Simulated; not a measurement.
# C2H7Si2 radical: single points with varied inputs

How do the results and run time of C2H7Si2 radical respond when the settings are drawn wide?

Method: the settings change from run to run; program: unnamed code, Gaussian basis.

**1. The molecule**

An earlier PBE0-D4 in a triple-zeta def2 set relaxation fixed the geometry.

SMILES `C=C[SiH][SiH3]`, 11 atoms, charge 0, spin multiplicity 2.

Atoms are counted from 1 here; the program's logs count them from 0.

Bond lengths: C1–C2 1.339 Å, C1–H5 1.086 Å, C1–H6 1.086 Å, C2–Si3 1.839 Å, C2–H7 1.089 Å, Si3–Si4 2.324 Å, Si3–H8 1.488 Å, Si4–H9 1.488 Å, Si4–H10 1.490 Å, Si4–H11 1.487 Å. Angles: C2–C1–H5 122.0°, C2–C1–H6 121.9°, H5–C1–H6 116.1°, C1–C2–Si3 124.8°, C1–C2–H7 117.9°, Si3–C2–H7 117.3°, C2–Si3–Si4 116.2°, C2–Si3–H8 111.9°, Si4–Si3–H8 115.2°, Si3–Si4–H9 109.3°, Si3–Si4–H10 113.1°, Si3–Si4–H11 109.0°, H9–Si4–H10 108.1°, H9–Si4–H11 108.7°, H10–Si4–H11 108.6°.

**2. wB97/def2-mTZVPP**

Options: atoms shaken by 0.08 Å, high accuracy.

The input, in.yaml:

```yaml
crystal:
  periodic: [false, false, false]
  atoms:
    - {symbol: C, position_ang: [-0.653922, 1.966891, 0.328318]}
    - {symbol: C, position_ang: [0.111389, 1.067273, 1.353494]}
    - {symbol: Si, position_ang: [0.293363, -0.732713, 0.973859]}
    - {symbol: Si, position_ang: [0.141140, -1.554647, -1.169087]}
    - {symbol: H, position_ang: [-0.982797, 1.345062, -0.605413]}
    - {symbol: H, position_ang: [-0.850110, 2.864540, 0.616268]}
    - {symbol: H, position_ang: [0.524424, 1.702870, 2.134387]}
    - {symbol: H, position_ang: [1.686226, -1.242189, 1.693201]}
    - {symbol: H, position_ang: [-1.191717, -1.347202, -1.797178]}
    - {symbol: H, position_ang: [1.296003, -1.076562, -2.109923]}
    - {symbol: H, position_ang: [0.132500, -3.005805, -1.085083]}
basis:
  gaussian: {orbitals: def2-mTZVPP}
magnetization: {spin_polarized: true, initial_magnetization: 1}
hamiltonian: {xc: {name: wB97}}
accuracy: high
output: {forces: true}
```

Run with:

```sh
dft run in.yaml --threads 4 --pin off --events-out ev --progress --plain --max-ram 10444MiB
```

Log:

```text
Functional definition: wB97
  name "wB97"
  cite "Chai & Head-Gordon, J. Chem. Phys. 128, 084106 (2008) doi:10.1063/1.2834918"
  cite "Becke, J. Chem. Phys. 107, 8554 (1997) doi:10.1063/1.475007"
  parameter omega = 0.4/bohr
  parameter cx1 = 1.13116
  parameter cx2 = -2.74915
  parameter cx3 = 12.0900
  parameter cx4 = -5.71642
  parameter css1 = -2.55352
  parameter css2 = 11.8926
  parameter css3 = -26.9452
  parameter css4 = 17.0927
  parameter cos1 = 3.99051
  parameter cos2 = -17.0066
  parameter cos3 = 1.07292
  parameter cos4 = 8.88211
  # The coefficients of nought are those of the uniform gas.
  exchange = spin_sum(e_x_unif_sr(omega)*poly(b97_u_x, 1, cx1, cx2, cx3, cx4)) + exact_x_lr(omega)
  correlation = spin_sum(e_c_pw_same_spin*poly(b97_u_same, 1, css1, css2, css3, css4))
      + integral(e_c_pw_opposite_spin*poly(b97_u_opposite, 1, cos1, cos2, cos3, cos4))
2726 factors; integrals over basis functions are off by at most 1.7e-8 eV
707 factors; integrals over basis functions are off by at most 2.4e-9 eV
mean field evaluation 1: about -17935.5122 eV, gradient 2.3e1 eV
mean field evaluation 2: about -17936.5835 eV, gradient 2.1e1 eV
mean field evaluation 4: about -17939.1181 eV, gradient 1.3e0 eV
mean field evaluation 8: about -17939.2094 eV, gradient 2.4e-1 eV
mean field evaluation 16: about -17939.2125 eV, gradient 1.7e-3 eV
mean field evaluation 32: about -17939.2125 eV, gradient 8.2e-8 eV
mean field -17939.21254251 eV, -659.2539013022 hartree, gradient 8.2e-8 eV, S^2 0.899770; 0 other end points of the search recorded, 0 dependent functions left out
the calculation of the forces begins
reference -17939.21254140 eV, -659.2539012614 hartree; 24, 23 occupied and 103, 104 virtual orbitals, 2726 factors
Total energy: -17939.21254140 eV, -659.2539012614 hartree
Atom 0 at    -0.653922     1.966891     0.328318 Å, force     3.751689   -11.634437     0.885107 eV/Å
Atom 1 at     0.111389     1.067273     1.353494 Å, force    -2.755838     3.418282    -4.900966 eV/Å
Atom 2 at     0.293363    -0.732713     0.973859 Å, force     2.197451     0.354575     1.869932 eV/Å
Atom 3 at     0.141140    -1.554647    -1.169087 Å, force     0.385719     0.510096    -1.209660 eV/Å
Atom 4 at    -0.982797     1.345062    -0.605413 Å, force     0.204065     2.040210     1.676309 eV/Å
Atom 5 at    -0.850110     2.864540     0.616268 Å, force    -1.443139     6.006066     1.101223 eV/Å
Atom 6 at     0.524424     1.702870     2.134387 Å, force    -0.010365    -0.667177     0.496406 eV/Å
Atom 7 at     1.686226    -1.242189     1.693201 Å, force    -1.858881     0.459082    -0.888001 eV/Å
Atom 8 at    -1.191717    -1.347202    -1.797178 Å, force     0.122171     0.459350     0.007617 eV/Å
Atom 9 at     1.296003    -1.076562    -2.109923 Å, force    -0.975132    -0.351496     0.756833 eV/Å
Atom 10 at     0.132500    -3.005805    -1.085083 Å, force     0.382260    -0.594551     0.205200 eV/Å
Dipole moment:    -0.053972     0.147364    -0.048406 e Å
```

It took 13 s on 4 threads of Intel Xeon 6975P-C, shared host; peak memory 1.1 GiB.

Largest force 12.256 eV/Å, dipole 0.79 D, ⟨S²⟩ 0.900. The spin excess of 0.15 shows a contaminated determinant.

**3. r2SCAN0/def2-mTZVPP**

This run has D3(BJ) with three-body dispersion, high accuracy.

The input, in.yaml:

```yaml
crystal:
  periodic: [false, false, false]
  atoms:
    - {symbol: C, position_ang: [-0.681128, 1.826032, 0.314530]}
    - {symbol: C, position_ang: [0.052280, 1.086880, 1.156856]}
    - {symbol: Si, position_ang: [0.354577, -0.718239, 0.976855]}
    - {symbol: Si, position_ang: [0.125884, -1.587596, -1.165817]}
    - {symbol: H, position_ang: [-1.128900, 1.404061, -0.580851]}
    - {symbol: H, position_ang: [-0.862375, 2.882546, 0.486663]}
    - {symbol: H, position_ang: [0.459636, 1.575639, 2.040982]}
    - {symbol: H, position_ang: [1.575445, -1.151300, 1.709861]}
    - {symbol: H, position_ang: [-1.208516, -1.213207, -1.707875]}
    - {symbol: H, position_ang: [1.164499, -1.091477, -2.112283]}
    - {symbol: H, position_ang: [0.213999, -3.070239, -1.098521]}
basis:
  gaussian: {orbitals: def2-mTZVPP}
magnetization: {spin_polarized: true, initial_magnetization: 1}
hamiltonian: {xc: {name: r2SCAN0}, dispersion: d3bjatm}
accuracy: high
```

Launched as before.

Log:

```text
Functional definition: r2SCAN0
  name "r2SCAN0"
  cite "Bursch, Neugebauer, Ehlert & Grimme, J. Chem. Phys. 156, 134105 (2022) doi:10.1063/5.0086040"
  cite "Furness, Kaplan, Ning, Perdew & Sun, J. Phys. Chem. Lett. 11, 8208 (2020) doi:10.1021/acs.jpclett.0c02405"
  cite "Furness, Kaplan, Ning, Perdew & Sun, J. Phys. Chem. Lett. 11, 9248 (2020) doi:10.1021/acs.jpclett.0c03077"
  parent r2scan
  parameter a = 0.25
  parameter k0 = 0.174
  parameter k1 = 0.065
  parameter a1 = 4.9479
  exchange = (1 - a)*r2scan_x(k0 = k0, k1 = k1, a1 = a1) + a*exact_x
  correlation = r2scan_c
2724 factors; integrals over basis functions are off by at most 1.4e-8 eV
mean field evaluation 1: about -17930.9343 eV, gradient 3.8e1 eV
mean field evaluation 2: about -17914.1880 eV, gradient 6.0e1 eV
mean field evaluation 4: about -17938.9650 eV, gradient 3.5e0 eV
mean field evaluation 8: about -17939.0869 eV, gradient 2.4e-1 eV
mean field evaluation 16: about -17939.0881 eV, gradient 1.7e-3 eV
mean field -17939.08809909 eV, -659.2493280910 hartree, gradient 7.9e-8 eV, S^2 0.787856; 0 other end points of the search recorded, 0 dependent functions left out
reference -17939.08810200 eV, -659.2493281978 hartree; 24, 23 occupied and 103, 104 virtual orbitals, 2724 factors
Total energy: -17939.17794086 eV, -659.2526297152 hartree
```

Run time: 5.5 s. Hardware: 4 threads of Intel Xeon 6975P-C, shared host; peak memory 0.94 GiB.

⟨S²⟩ 0.788.

**4. wB97X/def2-SVP**

This run has atoms shaken by 0.03 Å, density fitting with cc-pVTZ-jkfit.

The input, in.yaml:

```yaml
crystal:
  periodic: [false, false, false]
  atoms:
    - {symbol: C, position_ang: [-0.722577, 1.861544, 0.309710]}
    - {symbol: C, position_ang: [0.052992, 1.115000, 1.177352]}
    - {symbol: Si, position_ang: [0.387714, -0.697536, 0.930976]}
    - {symbol: Si, position_ang: [0.120409, -1.604623, -1.163013]}
    - {symbol: H, position_ang: [-1.126472, 1.373897, -0.630106]}
    - {symbol: H, position_ang: [-0.849548, 2.863046, 0.501741]}
    - {symbol: H, position_ang: [0.476385, 1.551964, 2.074617]}
    - {symbol: H, position_ang: [1.506772, -1.153559, 1.716844]}
    - {symbol: H, position_ang: [-1.181328, -1.223604, -1.707252]}
    - {symbol: H, position_ang: [1.175653, -1.095047, -2.120899]}
    - {symbol: H, position_ang: [0.264081, -3.037748, -1.080743]}
basis:
  gaussian: {orbitals: def2-SVP, fitting: {mean_field: cc-pVTZ-jkfit}}
magnetization: {spin_polarized: true, initial_magnetization: 1}
hamiltonian: {xc: {name: wB97X}}
output: {forces: true}
```

Launched as before.

Log:

```text
Functional definition: wB97X
  name "wB97X"
  cite "Chai & Head-Gordon, J. Chem. Phys. 128, 084106 (2008) doi:10.1063/1.2834918"
  cite "Becke, J. Chem. Phys. 107, 8554 (1997) doi:10.1063/1.475007"
  parameter omega = 0.3/bohr
  parameter cx = 0.157706
  parameter cx1 = 0.726479
  parameter cx2 = 1.04760
  parameter cx3 = -5.70635
  parameter cx4 = 13.2794
  parameter css1 = -4.33879
  parameter css2 = 18.2308
  parameter css3 = -31.7430
  parameter css4 = 17.2901
  parameter cos1 = 2.37031
  parameter cos2 = -11.3995
  parameter cos3 = 6.58405
  parameter cos4 = -3.78132
  # The coefficients of nought are those of the uniform gas.
  exchange = spin_sum(e_x_unif_sr(omega)*poly(b97_u_x, 1 - cx, cx1, cx2, cx3, cx4)) + cx*exact_x_sr(omega)
      + exact_x_lr(omega)
  correlation = spin_sum(e_c_pw_same_spin*poly(b97_u_same, 1, css1, css2, css3, css4))
      + integral(e_c_pw_opposite_spin*poly(b97_u_opposite, 1, cos1, cos2, cos3, cos4))
610 factors; integrals over basis functions are off by at most 1.4e-1 eV
610 factors; integrals over basis functions are off by at most 3.7e-7 eV
mean field evaluation 1: about -17929.6300 eV, gradient 2.4e1 eV
mean field evaluation 2: about -17930.5773 eV, gradient 2.2e1 eV
mean field evaluation 4: about -17933.5078 eV, gradient 8.8e-1 eV
mean field evaluation 8: about -17933.5410 eV, gradient 5.9e-2 eV
mean field evaluation 16: about -17933.5411 eV, gradient 5.6e-4 eV
mean field -17933.54110022 eV, -659.0454796422 hartree, gradient 4.5e-5 eV, S^2 0.779340; 0 other end points of the search recorded, 0 dependent functions left out
the calculation of the forces begins
reference -17933.54107023 eV, -659.0454785401 hartree; 24, 23 occupied and 75, 76 virtual orbitals, 610 factors
Total energy: -17933.54107023 eV, -659.0454785401 hartree
Atom 0 at    -0.722577     1.861544     0.309710 Å, force     1.536039    -4.237560     0.072139 eV/Å
Atom 1 at     0.052992     1.115000     1.177352 Å, force    -1.113133    -0.070754    -1.799831 eV/Å
Atom 2 at     0.387714    -0.697536     0.930976 Å, force    -0.888508     0.674638    -0.026207 eV/Å
Atom 3 at     0.120409    -1.604623    -1.163013 Å, force     0.812899     0.959826    -0.311348 eV/Å
Atom 4 at    -1.126472     1.373897    -0.630106 Å, force     0.257728     0.760264     0.991143 eV/Å
Atom 5 at    -0.849548     2.863046     0.501741 Å, force    -0.685460     2.817467     0.241473 eV/Å
Atom 6 at     0.476385     1.551964     2.074617 Å, force     0.051879     0.467337     0.339467 eV/Å
Atom 7 at     1.506772    -1.153559     1.716844 Å, force     0.813562    -0.353209     0.495561 eV/Å
Atom 8 at    -1.181328    -1.223604    -1.707252 Å, force    -0.577996     0.076357    -0.202807 eV/Å
Atom 9 at     1.175653    -1.095047    -2.120899 Å, force    -0.202528    -0.095120     0.140079 eV/Å
Atom 10 at     0.264081    -3.037748    -1.080743 Å, force    -0.004482    -0.999245     0.060331 eV/Å
Dipole moment:    -0.015689     0.108327     0.006778 e Å
```

Run time: 2.5 s. Hardware: 4 threads of Intel Xeon 6975P-C, shared host; peak memory 0.43 GiB.

Largest force 4.508 eV/Å, dipole 0.53 D, ⟨S²⟩ 0.779.

**5. BHLYP/def2-mTZVP**

Set apart from the defaults: restricted open-shell orbitals, atoms shaken by 0.08 Å.

The input, in.yaml:

```yaml
crystal:
  periodic: [false, false, false]
  atoms:
    - {symbol: C, position_ang: [-0.642394, 1.839202, 0.280890]}
    - {symbol: C, position_ang: [0.133912, 1.026559, 1.227198]}
    - {symbol: Si, position_ang: [0.376206, -0.752788, 0.935444]}
    - {symbol: Si, position_ang: [0.250113, -1.590326, -1.256798]}
    - {symbol: H, position_ang: [-1.151715, 1.380341, -0.603082]}
    - {symbol: H, position_ang: [-0.774275, 2.775036, 0.519960]}
    - {symbol: H, position_ang: [0.375657, 1.639313, 2.008104]}
    - {symbol: H, position_ang: [1.552652, -1.072471, 1.598512]}
    - {symbol: H, position_ang: [-1.304163, -1.206054, -1.789834]}
    - {symbol: H, position_ang: [1.147195, -1.096247, -2.107075]}
    - {symbol: H, position_ang: [0.269077, -2.959525, -1.178143]}
basis:
  gaussian: {orbitals: def2-mTZVP}
magnetization: {spin_polarized: false, initial_magnetization: 1}
hamiltonian: {xc: {name: BHLYP}}
```

The command is unchanged.

Log:

```text
Functional definition: BHLYP
  name "BHLYP"
  cite "Becke, J. Chem. Phys. 98, 1372 (1993) doi:10.1063/1.464304"
  cite "Becke, Phys. Rev. A 38, 3098 (1988) doi:10.1103/PhysRevA.38.3098"
  cite "Lee, Yang & Parr, Phys. Rev. B 37, 785 (1988) doi:10.1103/PhysRevB.37.785"
  parameter a = 0.5
  exchange = (1 - a)*b88_x + a*exact_x
  correlation = lyp_c
971 factors; integrals over basis functions are off by at most 1.1e-3 eV
mean field evaluation 1: about -17931.5674 eV, gradient 4.7e1 eV
mean field evaluation 2: about -17931.5640 eV, gradient 4.7e1 eV
mean field evaluation 4: about -17938.4153 eV, gradient 6.5e0 eV
mean field evaluation 8: about -17938.7216 eV, gradient 4.7e-1 eV
mean field evaluation 16: about -17938.7339 eV, gradient 1.5e-3 eV
mean field -17938.73386964 eV, -659.2363103986 hartree, gradient 2.9e-5 eV, S^2 0.750000; 0 other end points of the search recorded, 0 dependent functions left out
reference -17938.73406784 eV, -659.2363176826 hartree; 24, 23 occupied and 79, 80 virtual orbitals, 971 factors
Total energy: -17938.73406784 eV, -659.2363176826 hartree
```

Run time: 0.9 s. Hardware: 4 threads of Intel Xeon 6975P-C, shared host; peak memory 0.27 GiB.

**6. wPBEh/def2-mTZVPP**

Set apart from the defaults: a point charge of 0.50 e beside it, high accuracy, the search for lower states set to light.

The input, in.yaml:

```yaml
crystal:
  periodic: [false, false, false]
  atoms:
    - {symbol: C, position_ang: [-0.681128, 1.826032, 0.314530]}
    - {symbol: C, position_ang: [0.052280, 1.086880, 1.156856]}
    - {symbol: Si, position_ang: [0.354577, -0.718239, 0.976855]}
    - {symbol: Si, position_ang: [0.125884, -1.587596, -1.165817]}
    - {symbol: H, position_ang: [-1.128900, 1.404061, -0.580851]}
    - {symbol: H, position_ang: [-0.862375, 2.882546, 0.486663]}
    - {symbol: H, position_ang: [0.459636, 1.575639, 2.040982]}
    - {symbol: H, position_ang: [1.575445, -1.151300, 1.709861]}
    - {symbol: H, position_ang: [-1.208516, -1.213207, -1.707875]}
    - {symbol: H, position_ang: [1.164499, -1.091477, -2.112283]}
    - {symbol: H, position_ang: [0.213999, -3.070239, -1.098521]}
basis:
  gaussian: {orbitals: def2-mTZVPP, point_charges: [{charge: 0.50, position_ang: [4.538, -0.072, -0.313]}]}
magnetization: {spin_polarized: true, initial_magnetization: 1}
hamiltonian: {xc: {name: wPBEh}}
accuracy: high
scf: {lower_state_search: light}
output: {forces: true}
```

The command is unchanged.

Log:

```text
Functional definition: wPBEh
  name "wPBEh"
  cite "Heyd, Scuseria & Ernzerhof, J. Chem. Phys. 118, 8207 (2003) doi:10.1063/1.1564060"
  cite "Krukau, Vydrov, Izmaylov & Scuseria, J. Chem. Phys. 125, 224106 (2006) doi:10.1063/1.2404663"
  cite "Heyd & Scuseria, J. Chem. Phys. 120, 7274 (2004) doi:10.1063/1.1668634"
  cite "Ernzerhof & Perdew, J. Chem. Phys. 109, 3313 (1998) doi:10.1063/1.476928"
  cite "Perdew, Burke & Ernzerhof, Phys. Rev. Lett. 77, 3865 (1996) doi:10.1103/PhysRevLett.77.3865"
  parent pbe
  parameter a = 0.25
  parameter omega = 0.11/bohr
  exchange = wpbe_x - a*pbe_x_sr(omega) + a*exact_x_sr(omega)
  correlation = pbe_c
2724 factors; integrals over basis functions are off by at most 1.4e-8 eV
117 factors; integrals over basis functions are off by at most 2.5e-9 eV
mean field evaluation 1: about -17924.0261 eV, gradient 4.3e1 eV
mean field evaluation 2: about -17892.6000 eV, gradient 7.6e1 eV
mean field evaluation 4: about -17933.6746 eV, gradient 6.6e0 eV
mean field evaluation 8: about -17934.0008 eV, gradient 2.3e-1 eV
mean field evaluation 16: about -17934.0014 eV, gradient 4.5e-4 eV
mean field -17934.00139217 eV, -659.0623950597 hartree, gradient 4.2e-8 eV, S^2 0.766052; 0 other end points of the search recorded, 0 dependent functions left out
the calculation of the forces begins
reference -17934.00139687 eV, -659.0623952322 hartree; 24, 23 occupied and 103, 104 virtual orbitals, 2724 factors
Total energy: -17934.00139687 eV, -659.0623952322 hartree
Atom 0 at    -0.681128     1.826032     0.314530 Å, force    -0.023469     0.032726    -0.066713 eV/Å
Atom 1 at     0.052280     1.086880     1.156856 Å, force     0.119644     0.041858     0.067777 eV/Å
Atom 2 at     0.354577    -0.718239     0.976855 Å, force    -0.034374    -0.042346     0.018855 eV/Å
Atom 3 at     0.125884    -1.587596    -1.165817 Å, force    -0.145045    -0.120451    -0.080938 eV/Å
Atom 4 at    -1.128900     1.404061    -0.580851 Å, force    -0.026132     0.012515    -0.005979 eV/Å
Atom 5 at    -0.862375     2.882546     0.486663 Å, force    -0.013419     0.000885     0.006624 eV/Å
Atom 6 at     0.459636     1.575639     2.040982 Å, force    -0.023739     0.009469     0.033218 eV/Å
Atom 7 at     1.575445    -1.151300     1.709861 Å, force     0.045280     0.007981     0.016389 eV/Å
Atom 8 at    -1.208516    -1.213207    -1.707875 Å, force     0.068763     0.014672     0.017111 eV/Å
Atom 9 at     1.164499    -1.091477    -2.112283 Å, force     0.035667     0.004091    -0.011145 eV/Å
Atom 10 at     0.213999    -3.070239    -1.098521 Å, force     0.038262     0.040141    -0.001523 eV/Å
Dipole moment:    -0.199528     0.153687     0.009327 e Å
```

Run time: 4.7 s. Hardware: 4 threads of Intel Xeon 6975P-C, shared host; peak memory 0.78 GiB.

Largest force 0.205 eV/Å, dipole 1.21 D, ⟨S²⟩ 0.766.

**7. LC-wPBE/def2-TZVP**

in.yaml, as its differences from that of step 6:

```diff
@@ -15,7 +15,5 @@
 basis:
-  gaussian: {orbitals: def2-mTZVPP, point_charges: [{charge: 0.50, position_ang: [4.538, -0.072, -0.313]}]}
+  gaussian: {orbitals: def2-TZVP}
 magnetization: {spin_polarized: true, initial_magnetization: 1}
-hamiltonian: {xc: {name: wPBEh}}
-accuracy: high
-scf: {lower_state_search: light}
+hamiltonian: {xc: {name: LC-wPBE}}
 output: {forces: true}
```

Launched as before.

Log:

```text
Functional definition: LC-wPBE
  name "LC-wPBE"
  cite "Vydrov & Scuseria, J. Chem. Phys. 125, 234109 (2006) doi:10.1063/1.2409292"
  cite "Heyd & Scuseria, J. Chem. Phys. 120, 7274 (2004) doi:10.1063/1.1668634"
  cite "Ernzerhof & Perdew, J. Chem. Phys. 109, 3313 (1998) doi:10.1063/1.476928"
  cite "Perdew, Burke & Ernzerhof, Phys. Rev. Lett. 77, 3865 (1996) doi:10.1103/PhysRevLett.77.3865"
  parent pbe
  parameter omega = 0.4/bohr
  exchange = pbe_x_sr(omega) + exact_x_lr(omega)
  correlation = pbe_c
1172 factors; their error is unknown
444 factors; integrals over basis functions are off by at most 1.9e-5 eV
mean field evaluation 1: about -17930.6718 eV, gradient 3.0e1 eV
mean field evaluation 2: about -17932.1147 eV, gradient 2.7e1 eV
mean field evaluation 4: about -17936.0112 eV, gradient 1.2e0 eV
mean field evaluation 8: about -17936.0650 eV, gradient 1.1e-1 eV
mean field evaluation 16: about -17936.0349 eV, gradient 4.0e-3 eV
mean field -17936.03492888 eV, -659.1371261550 hartree, gradient 5.5e-5 eV, S^2 0.778536; 0 other end points of the search recorded, 0 dependent functions left out
the calculation of the forces begins
reference -17936.03492888 eV, -659.1371261554 hartree; 24, 23 occupied and 154, 155 virtual orbitals, 1172 factors
Total energy: -17936.03492888 eV, -659.1371261554 hartree
Atom 0 at    -0.681128     1.826032     0.314530 Å, force     0.216346    -0.219275     0.236183 eV/Å
Atom 1 at     0.052280     1.086880     1.156856 Å, force    -0.189396     0.244260    -0.193034 eV/Å
Atom 2 at     0.354577    -0.718239     0.976855 Å, force     0.025391    -0.072600    -0.050029 eV/Å
Atom 3 at     0.125884    -1.587596    -1.165817 Å, force     0.013489     0.006446    -0.006984 eV/Å
Atom 4 at    -1.128900     1.404061    -0.580851 Å, force     0.014794    -0.000308     0.020357 eV/Å
Atom 5 at    -0.862375     2.882546     0.486663 Å, force     0.011440    -0.027433     0.009001 eV/Å
Atom 6 at     0.459636     1.575639     2.040982 Å, force    -0.028562     0.004874    -0.051424 eV/Å
Atom 7 at     1.575445    -1.151300     1.709861 Å, force    -0.070361     0.034279    -0.066656 eV/Å
Atom 8 at    -1.208516    -1.213207    -1.707875 Å, force     0.080698    -0.027186     0.035063 eV/Å
Atom 9 at     1.164499    -1.091477    -2.112283 Å, force    -0.069644    -0.033866     0.070692 eV/Å
Atom 10 at     0.213999    -3.070239    -1.098521 Å, force    -0.004196     0.090807    -0.003171 eV/Å
Dipole moment:    -0.022636     0.156633     0.014937 e Å
```

Wall time 2 s (4 threads of Intel Xeon 6975P-C, shared host); peak memory 0.39 GiB.

Largest force 0.388 eV/Å, dipole 0.76 D, ⟨S²⟩ 0.779.

(Part 1 of 2 ends here.)
